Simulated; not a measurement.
# Ba2Cd: response to strain

Aim: deform Ba2Cd (equal xy, yz and zx engineering shear strains of +2 %) and compute stress, forces and field gradients with LAPW and PAW.

Program: an electronic-structure code. Level of theory: DFT PBEsol, scalar-relativistic. These are calculated values, not measurements.

4 further runs of the same task are left out: 4 that didn't finish. Runs told in other sessions of the task aren't counted.

## Step 1: The structure to begin with

The structure is tetragonal, space group I4/mmm (No. 139). The conventional cell has a = 4.272 Å, b = 4.272 Å, c = 15.200 Å, α = 90.00°, β = 90.00°, γ = 90.00°. Ba (site symmetry 4mm) has 4 Cd at 3.61 Å and 1 Ba at 3.95 Å in its first shell of neighbours. Cd (site symmetry 4/mmm) is surrounded by 8 Ba at 3.61 Å.

As a file:

```
CELL_PARAMETERS angstrom
-2.13600 2.13600 7.60000
2.13600 -2.13600 7.60000
2.13600 2.13600 -7.60000
ATOMIC_POSITIONS crystal
Ba 0.37000 0.37000 0.00000
Ba 0.63000 0.63000 0.00000
Cd 0.00000 0.00000 0.00000
```

Atoms are numbered in the order of the input: Ba1, Ba2, Cd3.

## Step 2: The deformed structure

Space group I4/mmm before, C2/m after.

## Step 3: LAPW, all electrons

input.yaml reads:

```yaml
crystal:
  lattice:
    - [-2.03864, 2.19064, 7.6]
    - [2.19064, -2.03864, 7.6]
    - [2.08136, 2.08136, -7.55728]
  atoms:
    - { symbol: Ba, position: [0.37, 0.37, 0.0] }
    - { symbol: Ba, position: [0.63, 0.63, 0.0] }
    - { symbol: Cd, position: [0.0, 0.0, 0.0] }
kpoints:
  mp_grid: { grid: [14, 14, 14] }
  band_path:
    path:
      - [0.0, 0.0, 0.0]
      - [0.5, 0.5, -0.5]
      - [0.9516079919, 0.0483920081, -0.5]
      - [0.0483920081, -0.0483920081, -0.5]
      - [0.0, 0.0, -0.5]
      - [0.0, 0.0, 0.0]
      - [0.5, -0.5, 0.0]
      - [0.5, 0.0, -0.5]
      - [0.0, 0.0, 0.0]
    npoints: 5
scf:
  occupations: { method: fermi_dirac, width: 0.05 }
hamiltonian:
  xc: pbesol
  pseudopotentials: { kind: all_electron, lapw: { basis_error: 0.0005 } }
output:
  forces: true
  stress: true
  eigenvalues: true
```

Run with:

```
$ dft run input.yaml --threads 1 --pin off --max-ram 4096MiB --backend cpu --events-out ev --progress --plain --runs-dir out
```

What it wrote:

```text
LAPW: plane waves up to 6.055 Å⁻¹, error target 5.0e-4 eV per atom; small_component_spin mean_spin; Cd in spheres of 1.862 Å, 20 of its electrons in bands, Dirac shells []; Ba in spheres of 1.722 Å, 28 of its electrons in bands, Dirac shells []
Engine: dft
Pseudopotentials: kind: all_electron
Pseudopotential: Ba, LAPW, valence charge 28, Koelling and Harmon's equation, gaussian nucleus
Pseudopotential: Cd, LAPW, valence charge 20, Koelling and Harmon's equation, gaussian nucleus
Functional definition: PBEsol
  exchange = pbesol_x
  correlation = pbesol_c
Crystal: 3 atoms, lattice volume = 138.659 Å³
Basis set: ecut = 139.6995856662376 eV, 495 PW (Γ), FFT grids on a1+a3, a2+a3, a3, exchange–correlation at level 2
Bands: 46, of which v1, the nominal top of the filled ones, is band 38 counted from 1 (37 counted from 0)
Symmetry: 4 space group operations
Space group: C2/m (ITA 12), of the structure as read, at distance tolerance 5.2e-5 Å
k-points: 744 of 2744
Non-local potential: Ba, projectors of the file, none
Non-local potential: Cd, projectors of the file, none
Initial density: superposition of atomic densities (chi_scale 0.1, normalization cell, long waves kept (reshape's long-wave potential 0.09 eV rms))
Initial wavefunctions: plane waves of lowest kinetic energy (no species holds an atomic orbital)
Functional: x = pbesol(κ = 0.804, μ = 0.12345679012345678), c = pbesol(β = 0.046)
iter 1 solved again at ethr=6.56e-4 eV; its pass at ethr=1.00e-1 eV (dr2=4.99e-1 eV) is discarded
SCF iter   1: F=—  HF=-594736.707128 eV  |F-HF|=—  |Δ(HF+E_count)|=         —  Δρ=7.07e-3  dr2=4.99e-1  ethr=6.56e-4  ⟨swp⟩=2.6  Hψ=221882  notcnv=0
preconditioner: auto → Kerker (q_TF=auto, 2.468 Å⁻¹)  [metal: Δε(μ)=0.001 eV  Ē_g=11.002 eV  σ=0.050 eV  W_gap=0.01  n_scr=32 (ndim 8)  ℏωp=16.7 eV  f_vac=0.000  D(μ)=3.00/eV (n_scr^D=20)]
SCF iter   2: F=—  HF=-594736.612700 eV  |F-HF|=—  |Δ(HF+E_count)|=   9.44e-2  Δρ=6.76e-3  dr2=6.71e-1  ethr=6.56e-4  ⟨swp⟩=2.1  Hψ=117625  notcnv=0  defer=6
SCF iter   3: F=—  HF=-594736.555515 eV  |F-HF|=—  |Δ(HF+E_count)|=   5.72e-2  Δρ=5.53e-3  dr2=4.45e-1  ethr=6.56e-4  ⟨swp⟩=2.0  Hψ=99704  notcnv=0  defer=5
iter 4 solved again at ethr=2.46e-6 eV; its pass at ethr=5.85e-4 eV (dr2=1.87e-3 eV) is discarded
SCF iter   4: F=—  HF=-594736.491797 eV  |F-HF|=—  |Δ(HF+E_count)|=   6.37e-2  Δρ=4.97e-4  dr2=1.85e-3  ethr=2.46e-6  ⟨swp⟩=3.0  Hψ=185576  notcnv=0
SCF iter   5: F=—  HF=-594736.493464 eV  |F-HF|=—  |Δ(HF+E_count)|=         —  Δρ=4.39e-4  dr2=1.23e-3  ethr=2.43e-6  ⟨swp⟩=2.9  Hψ=113390  notcnv=0
the basis was enlarged: its passes take 230.4 KiB over the memory plan, 1 of 1 planned eigensolver slots
SCF iter   6: F=—  HF=-594736.491723 eV  |F-HF|=—  |Δ(HF+E_count)|=   1.74e-3  Δρ=1.24e-4  dr2=8.93e-5  ethr=1.61e-6  ⟨swp⟩=2.1  Hψ=112168  notcnv=0
SCF iter   7: F=—  HF=-594736.491705 eV  |F-HF|=—  |Δ(HF+E_count)|=   1.80e-5  Δρ=9.26e-5  dr2=4.05e-5  ethr=1.17e-7  ⟨swp⟩=2.0  Hψ=112090  notcnv=0
SCF iter   8: F=—  HF=-594736.491701 eV  |F-HF|=—  |Δ(HF+E_count)|=   4.18e-6  Δρ=3.47e-5  dr2=1.08e-5  ethr=5.33e-8  ⟨swp⟩=2.9  Hψ=113569  notcnv=0
SCF iter   9: F=—  HF=-594736.491700 eV  |F-HF|=—  |Δ(HF+E_count)|=   1.56e-6  Δρ=1.11e-5  dr2=4.24e-7  ethr=1.42e-8  ⟨swp⟩=2.0  Hψ=112091  notcnv=0
SCF iter  10: F=—  HF=-594736.491700 eV  |F-HF|=—  |Δ(HF+E_count)|=   7.45e-9  Δρ=7.17e-6  dr2=2.51e-7  ethr=5.57e-10  ⟨swp⟩=2.0  Hψ=112090  notcnv=0
SCF iter  11: F=-594736.491700 eV  HF=-594736.491700 eV  |F-HF|=1.41e-8  |Δ(HF+E_count)|=   2.95e-8  Δρ=2.67e-6  dr2=2.58e-8  ethr=3.31e-10  ⟨swp⟩=2.0  Hψ=112094  notcnv=0
SCF 1 converged in 11 iterations: F = -594736.491700 eV  dr2 = 2.58e-8
the search or the solves at the SCF's close seem to have found levels that the self-consistency loop had missed (the run counts 3). By its estimate they hold under 1e-12 electrons; where the run keeps them, the occupations were computed again with them
NSCF: frozen V_eff on 41 k-points
SCF converged after 11 iterations
Free energy (F): -594736.491700 eV
Harris-Foulkes:  -594736.491700 eV  (|F-HF|=1.41e-8)
Internal energy: -594736.464344 eV  (E = F + TS)
E sigma→0 (E₀):  -594736.478022 eV
Entropy (-TS):   -0.027356 eV (-9.119 meV/atom)
Fermi energy:    9.259958 eV
--- Per-component energies (eV) ---
  E_band       = -5000.964656
  E_kinetic    = 630920.886877
  E_xc         = -14747.615286
  E_electrostatic = -1210909.735935  (all electrons and nuclei)
  E_smearing   = -0.027356  (= −TS)
  E_closure    = 0.000000  (closes the sum)
  E_atoms      = -594730.387490  (free atoms, spherical and without spin; not in F)
  Σ components = -594736.491700   (vs F -594736.491700, Δ=0.00e0)
  Basis errors (estimates in eV, not in F): energy 2.0e-4 per atom: plane waves 1.8e-4 (1.0e-4 summed), levels above the bands 4.1e-33, relativity 6.3e-9, radial functions 2.1e-5, core shells 1.3e-10; eigenvalues (radial functions only) 5.9e-7; not estimated: angular momenta, meshes, grids; target (lapw.basis_error) 5.0e-4; muffin-tin radii Cd 1.862 Å, Ba 1.722 Å
--- Forces (eV/Å), atoms counted from 1 ---
  atom   1  Ba     0.02461975     0.02461975     0.00410573
  atom   2  Ba    -0.02461975    -0.02461975    -0.00410573
  atom   3  Cd     0.00000000     0.00000000     0.00000000
  max |Σ_I F_I| component: 7.89e-31 eV/Å
--- Stress (GPa, compression-positive) ---
       -0.831865      -0.209904      -0.221911
       -0.209904      -0.831865      -0.221911
       -0.221911      -0.221911      -0.737477
  P = ⅓ Tr σ = -0.8004 GPa (-8.004 kbar)
--- Band table (eV; the first three rows and the last of 744) ---
  k-point 0: bands = ["-228.9621", "-228.9621", "-166.1796", "-166.1796", "-166.1753", "-166.1753", "-166.1743", "-166.1743", "-93.2037", "-75.1056", "-75.1055", "-75.1007", "-75.1007", "-75.0997", "-75.0997", "-75.0988", "-75.0988", "-75.0946", "-75.0946", "-54.2843", "-54.2787", "-54.2683", "-19.3487", "-19.3052", "-4.8483", "-4.3372", "-4.3338", "-4.3287", "-4.3278", "-4.2978", "0.7852", "0.8384", "0.8520", "0.8577", "0.8725", "4.7096", "7.9328", "8.9182", "9.8723", "10.0943", "10.5374", "11.2092", "11.3087", "12.4028", "12.4551", "13.3718"]
  k-point 1: bands = ["-228.9621", "-228.9621", "-166.1796", "-166.1796", "-166.1753", "-166.1753", "-166.1743", "-166.1743", "-93.2037", "-75.1056", "-75.1055", "-75.1007", "-75.1007", "-75.0997", "-75.0997", "-75.0988", "-75.0988", "-75.0946", "-75.0946", "-54.2843", "-54.2787", "-54.2683", "-19.3460", "-19.3032", "-4.8385", "-4.3547", "-4.3541", "-4.3503", "-4.3475", "-4.2935", "0.7941", "0.8403", "0.8503", "0.8567", "0.8677", "4.8113", "8.0729", "8.8315", "9.9527", "10.0586", "10.5619", "11.2147", "11.4320", "12.1845", "12.2725", "13.2239"]
  k-point 2: bands = ["-228.9621", "-228.9621", "-166.1796", "-166.1796", "-166.1753", "-166.1753", "-166.1743", "-166.1743", "-93.2037", "-75.1056", "-75.1055", "-75.1007", "-75.1007", "-75.0997", "-75.0997", "-75.0988", "-75.0988", "-75.0946", "-75.0946", "-54.2843", "-54.2787", "-54.2683", "-19.3383", "-19.2975", "-4.8116", "-4.4209", "-4.4030", "-4.3962", "-4.3935", "-4.2904", "0.8186", "0.8385", "0.8506", "0.8545", "0.8590", "5.0894", "8.4551", "8.6885", "9.8922", "10.1817", "10.6357", "11.3090", "11.3239", "11.7994", "12.0074", "12.7765"]
  k-point 743: bands = ["-228.9621", "-228.9621", "-166.1796", "-166.1796", "-166.1753", "-166.1753", "-166.1743", "-166.1743", "-93.2037", "-75.1056", "-75.1055", "-75.1007", "-75.1007", "-75.0997", "-75.0997", "-75.0988", "-75.0988", "-75.0946", "-75.0946", "-54.2843", "-54.2787", "-54.2683", "-19.3360", "-19.3181", "-4.7010", "-4.4653", "-4.3711", "-4.3614", "-4.2993", "-4.2929", "0.7851", "0.8370", "0.8516", "0.8580", "0.8726", "4.9689", "7.1066", "9.6398", "9.6423", "10.4216", "10.6140", "10.8808", "10.9903", "13.5783", "13.6357", "13.6789"]
```

Run time: 9.4 min. Hardware: 1 thread of Arm Neoverse V2, shared host; peak memory 3.5 GiB.

This run gives: pressure -0.80 GPa; no gap; largest force 0.035 eV/Å.

## Step 4: Frozen-core PAW

input.yaml reads:

```yaml
crystal:
  lattice:
    - [-2.03864, 2.19064, 7.6]
    - [2.19064, -2.03864, 7.6]
    - [2.08136, 2.08136, -7.55728]
  atoms:
    - { symbol: Ba, position: [0.37, 0.37, 0.0] }
    - { symbol: Ba, position: [0.63, 0.63, 0.0] }
    - { symbol: Cd, position: [0.0, 0.0, 0.0] }
kpoints:
  mp_grid: { grid: [14, 14, 14] }
scf:
  occupations: { method: fermi_dirac, width: 0.05 }
hamiltonian:
  xc: pbesol
  pseudopotentials: { kind: paw }
output:
  forces: true
  stress: true
  eigenvalues: true
  efg: { contact_densities: true }
```

Run with:

```
$ dft run input.yaml --threads 1 --pin off --max-ram 4096MiB --backend cpu --events-out ev --progress --plain --runs-dir out
```

What it wrote:

```text
basis.fft_grid_basis auto: the FFT boxes are laid along the combinations [[1, 0, 1], [0, 1, 1], [0, 0, 1]] of the cell's own vectors, 4.272, 4.272 and 8.110 Å long. The dense box has 30×30×60 points. Along the cell's own vectors, as sized, it would have 60×60×60, 4.00 times as many. basis.fft_grid_basis: typed keeps the cell's own vectors: state it where this run's energies or levels are differenced outside the engine with another run's, or held beside a run that keeps those vectors.
Cd, Ba: output.efg is read without spin–orbit coupling, which moves field gradients at and beside such atoms by some per cent and up to a factor of two; PAW files take it under magnetization.noncollinear and magnetization.spin_orbit
Engine: dft
Pseudopotentials: kind: paw
Pseudopotential: Ba, paw, valence charge 10, recommended cutoff 420 eV (normal)
Pseudopotential: Cd, paw, valence charge 20, recommended cutoff 420 eV (normal)
Functional definition: PBEsol
  exchange = pbesol_x
  correlation = pbesol_c
Crystal: 3 atoms, lattice volume = 138.659 Å³
Basis set: ecut = 420 eV, 2689 PW (Γ), FFT grids on a1+a3, a2+a3, a3, exchange–correlation on 60×60×120 points (8 copies of the dense FFT grid, shifted against one another)
Bands: 24, of which v1, the nominal top of the filled ones, is band 20 counted from 1 (19 counted from 0)
Symmetry: 4 space group operations
Space group: C2/m (ITA 12), of the structure as read, at distance tolerance 5.2e-5 Å
k-points: 744 of 2744
Non-local potential: Ba, projectors of the file, l = 0: 3, l = 1: 2, l = 2: 2, l = 3: 2
Non-local potential: Cd, projectors of the file, l = 0: 3, l = 1: 2, l = 2: 2, l = 3: 1
PAW form: soft (Blöchl's): semilocal exchange-correlation on the pseudo side does not see the compensation charge
PAW frozen core: Ba, regenerated for the run's functional, and the local potential with it (the file was generated under x = pbe(κ = 0.804, μ = 0.2195149727645171), c = pbe(β = 0.06672455060314922))
PAW frozen core: Cd, regenerated for the run's functional, and the local potential with it (the file was generated under x = pbe(κ = 0.804, μ = 0.2195149727645171), c = pbe(β = 0.06672455060314922))
PAW one-centre angular grid: Ba, 194 points (default); XC on 64 Gauss nodes
PAW one-centre angular grid: Cd, 590 points (default); XC on 64 Gauss nodes
Initial density: superposition of atomic densities (neutral atoms: chi_scale 0, normalization atom), corrected by the library's trained network
Initial wavefunctions: pseudopotential atomic-orbital guess
Functional: x = pbesol(κ = 0.804, μ = 0.12345679012345678), c = pbesol(β = 0.046)
SCF iter   1: F=—  HF=-19909.948386 eV  |F-HF|=—  |Δ(HF+E_count)|=         —  Δρ=2.38e-3  dr2=7.40e-3  ethr=1.77e-3  ⟨swp⟩=7.0  Hψ=93056  notcnv=0
preconditioner: auto → Kerker (q_TF=auto, 2.218 Å⁻¹)  [metal: Δε(μ)=0.002 eV  Ē_g=10.255 eV  σ=0.050 eV  W_gap=0.01  n_scr=26 (ndim 8)  ℏωp=16.7 eV  f_vac=0.000  D(μ)=3.44/eV (n_scr^D=24)]
SCF iter   2: F=—  HF=-19909.947519 eV  |F-HF|=—  |Δ(HF+E_count)|=   8.66e-4  Δρ=9.15e-4  dr2=1.75e-3  ethr=1.85e-5  ⟨swp⟩=2.1  Hψ=38246  notcnv=0
SCF iter   3: F=—  HF=-19909.947382 eV  |F-HF|=—  |Δ(HF+E_count)|=   1.37e-4  Δρ=3.78e-4  dr2=5.24e-4  ethr=4.36e-6  ⟨swp⟩=1.6  Hψ=18614  notcnv=0
SCF iter   4: F=—  HF=-19909.947323 eV  |F-HF|=—  |Δ(HF+E_count)|=   5.83e-5  Δρ=9.85e-5  dr2=2.76e-5  ethr=1.31e-6  ⟨swp⟩=2.6  Hψ=31854  notcnv=0
SCF iter   5: F=—  HF=-19909.947327 eV  |F-HF|=—  |Δ(HF+E_count)|=   3.84e-6  Δρ=2.98e-5  dr2=9.15e-7  ethr=6.90e-8  ⟨swp⟩=2.0  Hψ=31403  notcnv=0
SCF iter   6: F=-19909.947327 eV  HF=-19909.947327 eV  |F-HF|=1.98e-8  |Δ(HF+E_count)|=   7.74e-9  Δρ=5.83e-6  dr2=7.00e-8  ethr=2.50e-10  ⟨swp⟩=8.2  Hψ=103276  notcnv=0
SCF 1 converged in 6 iterations: F = -19909.947327 eV  dr2 = 7.00e-8
SCF converged after 6 iterations
Free energy (F): -19909.947327 eV
Harris-Foulkes:  -19909.947327 eV  (|F-HF|=1.98e-8)
Internal energy: -19909.919970 eV  (E = F + TS)
E sigma→0 (E₀):  -19909.933649 eV
Entropy (-TS):   -0.027357 eV (-9.119 meV/atom)
Fermi energy:    7.409610 eV
--- Per-component energies (eV) ---
  E_band       = -663.044268
  E_kinetic    = 839.431737
  E_local      = -5665.357965  (includes V_loc(G=0)·N_el)
  E_nonlocal   = 151.064754
  E_hartree    = 2556.155196
  E_xc         = -506.965917
  E_vxc        = -489.354430  (∫ρ·V_xc dr)
  E_paw        = -14293.068885  (= ΣΔE_a)
  E_vpaw       = -611.123355  (= ΣTr[D̂ρ^β])
  E_aug_tail   = 0.000008  (compensation charges beyond the density's cutoff)
  E_ewald      = -2991.823724
  E_core_change = 0.644826  (= ΣΔE_core)
  E_smearing   = -0.027357  (= −TS)
  E_closure    = 0.000000  (closes the sum)
  Σ components = -19909.947327   (vs F -19909.947327, Δ=0.00e0)
--- Forces (eV/Å), atoms counted from 1 ---
  atom   1  Ba     0.02464465     0.02464465     0.00386351
  atom   2  Ba    -0.02464465    -0.02464465    -0.00386351
  atom   3  Cd     0.00000000    -0.00000000     0.00000000
  max |Σ_I F_I| component: 4.34e-19 eV/Å
--- Stress (GPa, compression-positive) ---
       -0.832513      -0.210033      -0.222000
       -0.210033      -0.832513      -0.222000
       -0.222000      -0.222000      -0.737472
  P = ⅓ Tr σ = -0.8008 GPa (-8.008 kbar)
--- PAW observables at the nuclei: V_zz in 10²¹ V/m², potentials from the cell's mean, atoms counted from 1 ---
  atom   1  Ba V_zz =    +1.385992   η = 0.4127   by run symmetry: allowed
            electrostatic potential = -9620.650843 V   contact ρ = 2062673.377032 e/Å³
  atom   2  Ba V_zz =    +1.385992   η = 0.4127   by run symmetry: allowed
            electrostatic potential = -9620.650843 V   contact ρ = 2062673.377032 e/Å³
  atom   3  Cd V_zz =    +1.773270   η = 0.4185   by run symmetry: allowed
            electrostatic potential = -7704.172341 V   contact ρ = 1034460.837598 e/Å³
--- Band table (eV; the first three rows and the last of 744) ---
  k-point 0: bands = ["-95.0590", "-56.1386", "-56.1328", "-56.1218", "-21.1996", "-21.1562", "-6.6988", "-6.1874", "-6.1840", "-6.1790", "-6.1780", "-6.1483", "-1.0646", "-1.0116", "-0.9978", "-0.9923", "-0.9770", "2.8590", "6.0823", "7.0680", "8.0221", "8.2439", "8.6870", "9.3592"]
  k-point 1: bands = ["-95.0590", "-56.1386", "-56.1328", "-56.1218", "-21.1969", "-21.1541", "-6.6890", "-6.2049", "-6.2044", "-6.2005", "-6.1978", "-6.1440", "-1.0557", "-1.0098", "-0.9994", "-0.9932", "-0.9819", "2.9607", "6.2224", "6.9813", "8.1024", "8.2082", "8.7116", "9.3646"]
  k-point 2: bands = ["-95.0590", "-56.1386", "-56.1328", "-56.1218", "-21.1893", "-21.1484", "-6.6622", "-6.2712", "-6.2532", "-6.2464", "-6.2438", "-6.1410", "-1.0312", "-1.0115", "-0.9991", "-0.9954", "-0.9906", "3.2388", "6.6046", "6.8382", "8.0419", "8.3314", "8.7855", "9.4586"]
  k-point 743: bands = ["-95.0590", "-56.1386", "-56.1328", "-56.1218", "-21.1869", "-21.1690", "-6.5515", "-6.3159", "-6.2213", "-6.2117", "-6.1495", "-6.1432", "-1.0647", "-1.0130", "-0.9981", "-0.9920", "-0.9770", "3.1181", "5.2564", "7.7895", "7.7919", "8.5714", "8.7635", "9.0307"]
```

Wall time 2.2 min (1 thread of Arm Neoverse V2, shared host); peak memory 1.7 GiB.

Result: pressure -0.80 GPa; no gap; largest force 0.035 eV/Å; Vzz Ba1 1.39 (η = 0.41), Cd3 1.77 (η = 0.42) (10²¹ V/m²).

## Step 5: Side by side

Stress (GPa, compression positive):

| method | xx | yy | zz | yz | xz | xy |
| --- | --- | --- | --- | --- | --- | --- |
| LAPW | -0.83 | -0.83 | -0.74 | -0.22 | -0.22 | -0.21 |
| PAW | -0.83 | -0.83 | -0.74 | -0.22 | -0.22 | -0.21 |

Forces (eV/Å):

| atom | LAPW x | LAPW y | LAPW z | PAW x | PAW y | PAW z |
| --- | --- | --- | --- | --- | --- | --- |
| Ba1 | 0.025 | 0.025 | 0.004 | 0.025 | 0.025 | 0.004 |
| Ba2 | -0.025 | -0.025 | -0.004 | -0.025 | -0.025 | -0.004 |
| Cd3 | 0.000 | 0.000 | 0.000 | 0.000 | 0.000 | 0.000 |

```
method  pressure (GPa)  largest force (eV/Å)  Vzz Ba1 (10²¹ V/m²)  Vzz Cd3 (10²¹ V/m²)  SCF cycles, by the record's count
  LAPW           -0.80                 0.035                    –                    –                                 11
   PAW           -0.80                 0.035                 1.39                 1.77                                  6
```

## Step 6: Summary of results

| quantity | value |
| --- | --- |
| pressure | LAPW -0.80, PAW -0.80 GPa |
| largest shear or deviatoric stress (LAPW) | 0.22 GPa |

In words: The largest part of the stress beyond the pressure is 0.22 GPa in size; the atoms are carried along and not relaxed. No run of the undeformed cell stands beside it, so pressure and stress hold what the given cell had before the change, as far as its symmetry allows. PAW: stress within 0.01 GPa of LAPW, forces within 1 meV/Å. Spin-orbit coupling is left out, though the cell holds Ba; in elements this heavy it can shift bands and gaps by tenths of an eV.
